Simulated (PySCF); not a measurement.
# PBE0/def2-TZVPPD run of H2Se (hydrogen selenide)

What is the vertical ionisation energy of H2Se (hydrogen selenide) at PBE0/def2-TZVPPD? The job is set up through a Python script.

Program for the calculation: PySCF 2.14.0.

1 further run of the same task is left out (set aside as unsound or not needed).

**Experimental background.**

From NIST CCCBDB, for the gas: dipole moment 0.63 D.

How close the calculation comes is told below.

**1. Starting point**

H2Se has 3 atoms, charge 0, and is taken as a singlet. SMILES: `[SeH2]`. The shape is that of a PBE0-D4/def2-TZVP optimisation.

Bond lengths: Se1–H2 1.467 Å, Se1–H3 1.467 Å. Angles: H2–Se1–H3 91.2°.

**2. The energy at PBE0/def2-TZVPPD**

Contents of start.xyz:

```xyz
3

Se     0.560660    -0.274700     0.280190
H      0.045430     1.091880     0.143880
H     -0.606090    -0.817190    -0.424060
```

Contents of calc.py:

```python
# [SeH2]
from pyscf import gto, dft

system = gto.M(
    atom='start.xyz',
    spin=0,
    verbose=3,
    basis='def2-tzvppd',
    max_memory=1860,
    charge=0,
)

mf = dft.RKS(system)
mf.xc = 'pbe0'
mf.grids.level = 5
mf.conv_tol = 1e-10
mf.kernel()
if not mf.converged:
    mf = mf.newton().run(mf.mo_coeff, mf.mo_occ)

energy = mf.e_tot
print('Final energy', energy)
```

Launch:

```
$ OMP_NUM_THREADS=1 python calc.py
```

What it wrote:

```text
converged SCF energy = -2402.46362436662
Final energy -2402.463624366622
```

It took 6.3 s on 1 thread of Arm Neoverse V1, shared host; peak memory 0.42 GiB.

**3. The doublet cation, same level**

Contents of job.py:

```python
from pyscf import gto, dft

molecule = gto.M(
    atom='''
Se     0.560660    -0.274700     0.280190
H      0.045430     1.091880     0.143880
H     -0.606090    -0.817190    -0.424060
''',
    verbose=3,
    spin=1,
    basis='def2-tzvppd',
    charge=1,
    max_memory=1860,
)

mf = dft.UKS(molecule)
mf.xc = 'pbe0'
mf.grids.level = 5
mf.conv_tol = 1e-10
mf.kernel()
if not mf.converged:
    mf = mf.newton().run(mf.mo_coeff, mf.mo_occ)

e_final = mf.e_tot
print('Final energy', e_final)
```

Launch:

```
$ OMP_NUM_THREADS=1 python job.py
```

What it wrote:

```text
converged SCF energy = -2402.10383079561  <S^2> = 0.75468928  2S+1 = 2.0046838
Final energy -2402.1038307956105
```

Run time: 12 s. Hardware: 1 thread of Arm Neoverse V1, shared host; peak memory 0.44 GiB.

**4. What came out**

Level: PBE0/def2-TZVPPD.

| quantity | value |
| --- | --- |
| singlet H2Se: total energy | -2402.46362 Eh |
| singlet H2Se: dipole moment | 0.73 D |
| singlet H2Se: HOMO energy | -7.15 eV |
| singlet H2Se: LUMO energy | -0.16 eV |
| singlet H2Se: HOMO–LUMO gap | 6.98 eV |
| doublet cation: total energy | -2402.10383 Eh |
| doublet cation: HOMO energy (highest over α and β) | -16.90 eV |
| doublet cation: LUMO energy (lowest over α and β) | -12.42 eV |
| doublet cation: ⟨S²⟩ | 0.755 |
| vertical ionisation energy (to the doublet cation) | 9.790 eV |

**Reading.** The vertical ionisation energy comes to 9.79 eV (945 kJ/mol). The negative HOMO energy of the first species, 7.15 eV, lies 2.64 eV below that difference. At PBE0/def2-TZVPPD: Experiment gives 0.63 D for the dipole moment (NIST CCCBDB), so the computed value is 0.10 D (15 %) too high.
